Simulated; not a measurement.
# CdPbS2 (P4/mmm): a series of runs

One crystal, CdPbS2, is run at these levels: r2SCAN; tasks: single point, equation of state.

All numbers are computed with an electronic-structure code; they aren't measurements. Logs are shortened: lines on timing, memory, paths and dates and some standing lists are left out, and cuts for length are marked.

**1. The crystal as given**

It takes space group P4/mmm (No. 123, tetragonal). Conventional cell: a = 4.092 Å, b = 4.092 Å, c = 5.794 Å, α = 90.00°, β = 90.00°, γ = 90.00°. Pb (site symmetry 4/mmm) is surrounded by 6 S at 2.89 to 2.90 Å. Around Cd (site symmetry 4/mmm) lie 6 S at 2.89 to 2.90 Å. S (site symmetry 4/mmm) is surrounded by 4 Cd at 2.89 Å and 2 Pb at 2.90 Å. Around S (site symmetry 4/mmm) lie 4 Pb at 2.89 Å and 2 Cd at 2.90 Å.

The cell comes from a database or a generator and needn't be the stable form of this composition.

**2. Single point, r2SCAN, 22.80 Å³/atom (volume scaled by 0.94)**

Input file input.yaml:

```yaml
crystal:
  lattice:
    - [4.0080559103, 0.0, 0.0]
    - [0.0, 4.0080559103, 0.0]
    - [0.0, 0.0, 5.6761401972]
  atoms:
    - { symbol: Pb, position: [0.5, 0.5, 0.5] }
    - { symbol: Cd, position: [0.0, 0.0, 0.0] }
    - { symbol: S, position: [0.5, 0.5, 0.0] }
    - { symbol: S, position: [0.0, 0.0, 0.5] }
hamiltonian:
  xc: r2scan
  pseudopotentials: { kind: paw }
kpoints:
  mp_grid: { grid: [7, 7, 5] }
scf:
  occupations: { method: fermi_dirac, width: 0.05 }
output:
  forces: true
  stress: true
  eigenvalues: true
```

Potentials or basis: built-in PAW.

Run with:

```
> dft run input.yaml --threads 2 --pin off --max-ram 5632MiB --backend cpu --events-out ev --progress --plain --runs-dir out
```

Log:

```text
Warning: RAYON_NUM_THREADS=2 ignored (pool sized by the plan → 2); use --threads N
Engine: dft, x86_64-unknown-linux-gnu
Pseudopotentials: kind: paw
Pseudopotential: Pb, paw, valence charge 14, recommended cutoff 500 eV (meta_gga), Pb.paw
Pseudopotential: Cd, paw, valence charge 20, recommended cutoff 500 eV (meta_gga), Cd.paw
Pseudopotential: S, paw, valence charge 6, recommended cutoff 500 eV (meta_gga), S.paw
Functional definition: r2SCAN
  parameter k0 = 0.174
  parameter k1 = 0.065
  parameter a1 = 4.9479
  exchange = r2scan_x(k0 = k0, k1 = k1, a1 = a1)
  correlation = r2scan_c
Crystal: 4 atoms, lattice volume = 91.184 Å³
Basis set: ecut = 500 eV, 2317 PW (Γ), exchange–correlation on 120×120×180 points (64 copies of the dense FFT grid, shifted against one another)
Bands: 28, of which v1, the nominal top of the filled ones, is band 23 counted from 1 (22 counted from 0)
Symmetry: 16 space group operations
Space group: P4/mmm (ITA 123), of the structure as read, at distance tolerance 4.5e-5 Å
k-points: 30 of 245
Non-local potential: Pb, projectors of the file, l = 0: 2, l = 1: 2, l = 2: 2, l = 3: 2
Non-local potential: Cd, projectors of the file, l = 0: 3, l = 1: 2, l = 2: 2, l = 3: 1
Non-local potential: S, projectors of the file, l = 0: 2, l = 1: 2, l = 2: 2
PAW form: soft (Blöchl's): semilocal exchange-correlation on the pseudo side does not see the compensation charge
PAW frozen core: Pb, regenerated for the run's functional (the file was generated under x = pbe(κ = 0.804, μ = 0.2195149727645171), c = pbe(β = 0.06672455060314922))
PAW frozen core: Cd, regenerated for the run's functional (the file was generated under x = pbe(κ = 0.804, μ = 0.2195149727645171), c = pbe(β = 0.06672455060314922))
PAW frozen core: S, regenerated for the run's functional (the file was generated under x = pbe(κ = 0.804, μ = 0.2195149727645171), c = pbe(β = 0.06672455060314922))
PAW one-centre angular grid: Pb, 590 points (default); XC on 160 Gauss nodes
PAW one-centre angular grid: Cd, 590 points (default); XC on 160 Gauss nodes
PAW one-centre angular grid: S, 302 points (default); XC on 160 Gauss nodes
Initial density: superposition of atomic densities (neutral atoms: chi_scale 0, normalization atom), corrected by the library's trained network
Initial wavefunctions: pseudopotential atomic-orbital guess
Functional: x = r2scan, c = r2scan; τ floored in thin density (d = 2e-4 eV/Å³)
SCF iter   1: F=—  HF=-22003.095438 eV  |F-HF|=—  |Δ(HF+E_count)|=         —  Δρ=6.66e-3  dr2=4.02e-2  dr2_τ=1.87e-2  ethr=1.77e-3  ⟨swp⟩=6.4  Hψ=3712  notcnv=0
preconditioner: auto → Resta (q_TF=auto, 2.434 Å⁻¹)  ε∞=4.1  [insulator: Δε(μ)=0.440 eV  Ē_g=13.714 eV  σ=0.050 eV  W_gap=0.65  n_scr=20 (ndim 8)  ℏωp=24.0 eV  f_vac=0.002  D(μ)=0.33/eV (n_scr^D=0)  ε∞_Penn≈4.1]
SCF iter   2: F=—  HF=-22003.115539 eV  |F-HF|=—  |Δ(HF+E_count)|=   2.01e-2  Δρ=3.60e-3  dr2=1.20e-2  dr2_τ=7.12e-4  ethr=8.74e-5  ⟨swp⟩=2.4  Hψ=1575  notcnv=0  defer=18
SCF iter   3: F=—  HF=-22003.114902 eV  |F-HF|=—  |Δ(HF+E_count)|=   6.38e-4  Δρ=7.25e-4  dr2=5.29e-4  dr2_τ=4.46e-5  ethr=2.61e-5  ⟨swp⟩=2.0  Hψ=1490  notcnv=0  defer=18
SCF iter   4: F=—  HF=-22003.114953 eV  |F-HF|=—  |Δ(HF+E_count)|=   5.11e-5  Δρ=1.46e-4  dr2=4.14e-5  dr2_τ=4.39e-6  ethr=1.15e-6  ⟨swp⟩=2.2  Hψ=1125  notcnv=0  defer=18
SCF iter   5: F=—  HF=-22003.114946 eV  |F-HF|=—  |Δ(HF+E_count)|=   6.46e-6  Δρ=6.27e-5  dr2=2.77e-6  dr2_τ=3.16e-7  ethr=9.00e-8  ⟨swp⟩=2.0  Hψ=1119  notcnv=0  defer=18
SCF iter   6: F=—  HF=-22003.114948 eV  |F-HF|=—  |Δ(HF+E_count)|=   1.18e-6  Δρ=2.00e-5  dr2=3.03e-7  dr2_τ=1.90e-8  ethr=6.03e-9  ⟨swp⟩=2.0  Hψ=1245  notcnv=0  defer=18
SCF iter   7: F=-22003.114948 eV  HF=-22003.114948 eV  |F-HF|=1.28e-9  |Δ(HF+E_count)|=   8.05e-8  Δρ=4.95e-6  dr2=2.07e-8  dr2_τ=9.18e-10  ethr=2.17e-10  ⟨swp⟩=8.8  Hψ=4036  notcnv=0
SCF 1 converged in 7 iterations: F = -22003.114948 eV  dr2 = 2.07e-8
SCF converged after 7 iterations
Free energy (F): -22003.114948 eV
Harris-Foulkes:  -22003.114948 eV  (|F-HF|=1.28e-9)
Internal energy: -22003.111588 eV  (E = F + TS)
E sigma→0 (E₀):  -22003.113268 eV
Entropy (-TS):   -0.003360 eV (-0.840 meV/atom)
Fermi energy:    9.827105 eV
--- Per-component energies (eV) ---
  E_band       = -533.278634
  E_kinetic    = 1007.005143
  E_local      = -4943.818969  (includes V_loc(G=0)·N_el)
  E_nonlocal   = 443.512395
  E_hartree    = 2208.653572
  E_xc         = -561.147453
  E_vxc        = -580.510600  (∫ρ·V_xc dr)
  E_paw        = -15757.894395  (= ΣΔE_a)
  E_vpaw       = -913.046265  (= ΣTr[D̂ρ^β])
  E_aug_tail   = 0.000027  (compensation charges beyond the density's cutoff)
  E_vtau       = 36.279141  (kinetic-family band-sum trace: ∫τ·v_τ [+ j·A + Jᵃ·Aᵃ] dr)
  E_ewald      = -4399.603105
  E_core_change = 0.181198  (= ΣΔE_core)
  E_smearing   = -0.003360  (= −TS)
  E_closure    = 0.000000  (closes the sum)
  Σ components = -22003.114948   (vs F -22003.114948, Δ=0.00e0)
--- Forces (eV/Å), atoms counted from 1 ---
  atom   1  Pb     0.00000000    -0.00000000    -0.00000000
  atom   2  Cd    -0.00000000     0.00000000     0.00000000
  atom   3  S     -0.00000000    -0.00000000    -0.00000000
  atom   4  S      0.00000000     0.00000000     0.00000000
  max |Σ_I F_I| component: 9.21e-29 eV/Å
--- Stress (GPa, compression-positive) ---
        2.335061      -0.000000      -0.000000
       -0.000000       2.335061       0.000000
       -0.000000       0.000000       1.904136
  P = ⅓ Tr σ = 2.1914 GPa (21.914 kbar)
--- Band table (eV; the first three rows and the last of 30) ---
  k-point 0: bands = ["-96.0049", "-56.1736", "-56.1696", "-56.1696", "-7.8174", "-7.6823", "-7.6241", "-7.6022", "-7.6022", "-4.9690", "-3.3050", "0.4914", "0.5930", "0.6326", "0.6326", "0.9087", "3.5012", "4.0107", "5.9218", "5.9218", "7.3963", "7.4365", "7.4365", "9.0812", "14.1616", "16.5437", "16.5437", "16.5722"]
  k-point 1: bands = ["-96.0049", "-56.1736", "-56.1696", "-56.1696", "-7.8018", "-7.6822", "-7.6241", "-7.6026", "-7.6026", "-4.8484", "-3.4772", "0.4914", "0.5929", "0.6264", "0.6264", "0.7181", "2.9475", "4.9722", "6.0366", "6.0366", "7.2359", "7.3249", "7.3249", "9.9639", "14.2995", "15.0175", "16.0870", "16.0870"]
  k-point 2: bands = ["-96.0049", "-56.1736", "-56.1696", "-56.1696", "-7.7765", "-7.6822", "-7.6241", "-7.6033", "-7.6033", "-4.5302", "-3.8861", "0.4900", "0.4915", "0.5928", "0.6165", "0.6165", "2.5868", "5.5939", "6.2891", "6.2891", "7.0760", "7.0760", "8.0137", "11.0146", "13.1722", "14.6677", "15.4022", "15.7232"]
  k-point 29: bands = ["-96.0049", "-56.1736", "-56.1700", "-56.1700", "-7.8741", "-7.6514", "-7.6252", "-7.6247", "-7.5659", "-3.6127", "-3.0209", "0.4701", "0.5073", "0.5453", "0.7205", "0.9979", "1.4003", "4.5075", "4.7886", "5.1811", "5.5626", "6.4203", "8.4395", "11.3543", "12.9468", "14.7371", "15.1056", "15.7752"]
```

Wall time 2.8 s (2 threads of Intel Xeon 6975P-C (Granite Rapids), shared host); peak memory 0.63 GiB.

Results:

- Free energy: -22003.1149 eV
- Pressure: 2.2 GPa
- Band gap on the k mesh: none (metal or under the smearing width)

Caveat: the PAW data sets come from PBE, with cores solved anew for the run's functional, which leaves a small shift of forces and pressure.

**3. Single point, r2SCAN, 23.28 Å³/atom (volume scaled by 0.96)**

Edit input.yaml of step 2 so:

```diff
@@ -2,5 +2,5 @@
   lattice:
-    - [4.0080559103, 0.0, 0.0]
-    - [0.0, 4.0080559103, 0.0]
-    - [0.0, 0.0, 5.6761401972]
+    - [4.0362825861, 0.0, 0.0]
+    - [0.0, 4.0362825861, 0.0]
+    - [0.0, 0.0, 5.7161143325]
   atoms:
```

Potentials or basis: built-in PAW.

Run with:

```
> dft run input.yaml --threads 2 --pin off --max-ram 5632MiB --backend cpu --events-out ev --progress --plain --runs-dir out
```

It took 3.4 s on 2 threads of Intel Xeon 6975P-C (Granite Rapids), shared host; peak memory 0.61 GiB.

The run converged. Its results:

```
Free energy            : -22003.1323 eV
Pressure               : 0.7 GPa
Band gap on the k mesh : none (metal or under the smearing width)
```

Caveat: the PAW data sets come from PBE, with cores solved anew for the run's functional, which leaves a small shift of forces and pressure.

**4. Single point, r2SCAN, 23.77 Å³/atom (volume scaled by 0.98)**

Edit input.yaml of step 3 so:

```diff
@@ -2,5 +2,5 @@
   lattice:
-    - [4.0362825861, 0.0, 0.0]
-    - [0.0, 4.0362825861, 0.0]
-    - [0.0, 0.0, 5.7161143325]
+    - [4.0641198974, 0.0, 0.0]
+    - [0.0, 4.0641198974, 0.0]
+    - [0.0, 0.0, 5.7555370564]
   atoms:
```

Run with:

```
> dft run input.yaml --threads 2 --pin off --max-ram 5632MiB --backend cpu --events-out ev --progress --plain --runs-dir out
```

Run time: 3.1 s. Hardware: 2 threads of Intel Xeon 6975P-C (Granite Rapids), shared host; peak memory 0.63 GiB.

It converged, with:

| Item | Value |
| --- | --- |
| Free energy | -22003.1327 eV |
| Pressure | -0.6 GPa |
| Band gap on the k mesh | none (metal or under the smearing width) |

Caveat: the PAW data sets come from PBE, with cores solved anew for the run's functional, which leaves a small shift of forces and pressure.

**5. Single point, r2SCAN, 24.25 Å³/atom**

Edit input.yaml of step 4 so:

```diff
@@ -2,5 +2,5 @@
   lattice:
-    - [4.0641198974, 0.0, 0.0]
-    - [0.0, 4.0641198974, 0.0]
-    - [0.0, 0.0, 5.7555370564]
+    - [4.091581, 0.0, 0.0]
+    - [0.0, 4.091581, 0.0]
+    - [0.0, 0.0, 5.794427]
   atoms:
```

Run with:

```
> dft run input.yaml --threads 2 --pin off --max-ram 5632MiB --backend cpu --events-out ev --progress --plain --runs-dir out
```

It took 2.8 s on 2 threads of Intel Xeon 6975P-C (Granite Rapids), shared host; peak memory 0.63 GiB.

It converged, with:

```yaml
Free_energy: -22003.1177 eV
Pressure: -1.8 GPa
Band_gap_on_the_k_mesh: none (metal or under the smearing width)
```

Caveat: the PAW data sets come from PBE, with cores solved anew for the run's functional, which leaves a small shift of forces and pressure.

**6. Single point, r2SCAN, 24.74 Å³/atom (volume scaled by 1.02)**

Edit input.yaml of step 5 so:

```diff
@@ -2,5 +2,5 @@
   lattice:
-    - [4.091581, 0.0, 0.0]
-    - [0.0, 4.091581, 0.0]
-    - [0.0, 0.0, 5.794427]
+    - [4.1186783526, 0.0, 0.0]
+    - [0.0, 4.1186783526, 0.0]
+    - [0.0, 0.0, 5.8328018071]
   atoms:
@@ -21 +21,5 @@
   eigenvalues: true
+  write_density: true
+  write_potential: true
+  elf: true
+  volumetric_format: npy
```

Potentials or basis: built-in PAW.

Run with:

```
> dft run input.yaml --threads 2 --pin off --max-ram 5632MiB --backend cpu --events-out ev --progress --plain --runs-dir out
```

It took 3.9 s on 2 threads of Intel Xeon 6975P-C (Granite Rapids), shared host; peak memory 0.66 GiB.

The run converged. Its results:

```yaml
Free_energy: -22003.0891 eV
Pressure: -2.9 GPa
Band_gap_on_the_k_mesh: none (metal or under the smearing width)
```

Caveat: the PAW data sets come from PBE, with cores solved anew for the run's functional, which leaves a small shift of forces and pressure.

**7. Single point, r2SCAN, 25.22 Å³/atom (volume scaled by 1.04)**

Edit input.yaml of step 6 so:

```diff
@@ -2,5 +2,5 @@
   lattice:
-    - [4.1186783526, 0.0, 0.0]
-    - [0.0, 4.1186783526, 0.0]
-    - [0.0, 0.0, 5.8328018071]
+    - [4.1454237666, 0.0, 0.0]
+    - [0.0, 4.1454237666, 0.0]
+    - [0.0, 0.0, 5.8706782048]
   atoms:
@@ -21,5 +21 @@
   eigenvalues: true
-  write_density: true
-  write_potential: true
-  elf: true
-  volumetric_format: npy
```

Run with:

```
> dft run input.yaml --threads 2 --pin off --max-ram 5632MiB --backend cpu --events-out ev --progress --plain --runs-dir out
```

It took 3.2 s on 2 threads of Intel Xeon 6975P-C (Granite Rapids), shared host; peak memory 0.63 GiB.

Results (log left out):

```
Free energy            : -22003.0481 eV
Pressure               : -3.9 GPa
Band gap on the k mesh : none (metal or under the smearing width)
```

Caveat: the PAW data sets come from PBE, with cores solved anew for the run's functional, which leaves a small shift of forces and pressure.

**8. Single point, r2SCAN, 25.71 Å³/atom (volume scaled by 1.06)**

Edit input.yaml of step 7 so:

```diff
@@ -2,5 +2,5 @@
   lattice:
-    - [4.1454237666, 0.0, 0.0]
-    - [0.0, 4.1454237666, 0.0]
-    - [0.0, 0.0, 5.8706782048]
+    - [4.1718284516, 0.0, 0.0]
+    - [0.0, 4.1718284516, 0.0]
+    - [0.0, 0.0, 5.9080720678]
   atoms:
```

Run with:

```
> dft run input.yaml --threads 2 --pin off --max-ram 5632MiB --backend cpu --events-out ev --progress --plain --runs-dir out
```

It took 3.2 s on 2 threads of Intel Xeon 6975P-C (Granite Rapids), shared host; peak memory 0.65 GiB.

It converged, with:

| Item | Value |
| --- | --- |
| Free energy | -22002.9961 eV |
| Pressure | -4.7 GPa |
| Band gap on the k mesh | none (metal or under the smearing width) |

Caveat: the PAW data sets come from PBE, with cores solved anew for the run's functional, which leaves a small shift of forces and pressure.

**9. Equation of state, r2SCAN**

Potentials or basis: built-in PAW.

No new run: the results of the series are fitted here.

Results:

```
Equilibrium volume                        : 23.53 Å³/atom
Bulk modulus at fixed shape and positions : 65 GPa
Pressure derivative of the bulk modulus   : 4.3
```

Energy against volume, from the lowest point:
| volume (Å³/atom) | energy (meV/atom) |
| --- | --- |
| 22.796 | 4.43 |
| 23.281 | 0.09 |
| 23.766 | 0.00 |
| 24.251 | 3.74 |
| 24.736 | 10.91 |
| 25.221 | 21.15 |
| 25.706 | 34.14 |

Caveat: the cell was scaled at fixed shape and fractional positions, which overstates the stiffness of a crystal with free parameters, most of all of layers and chains; the PAW data sets were made with another functional, which shifts forces and pressure a little.
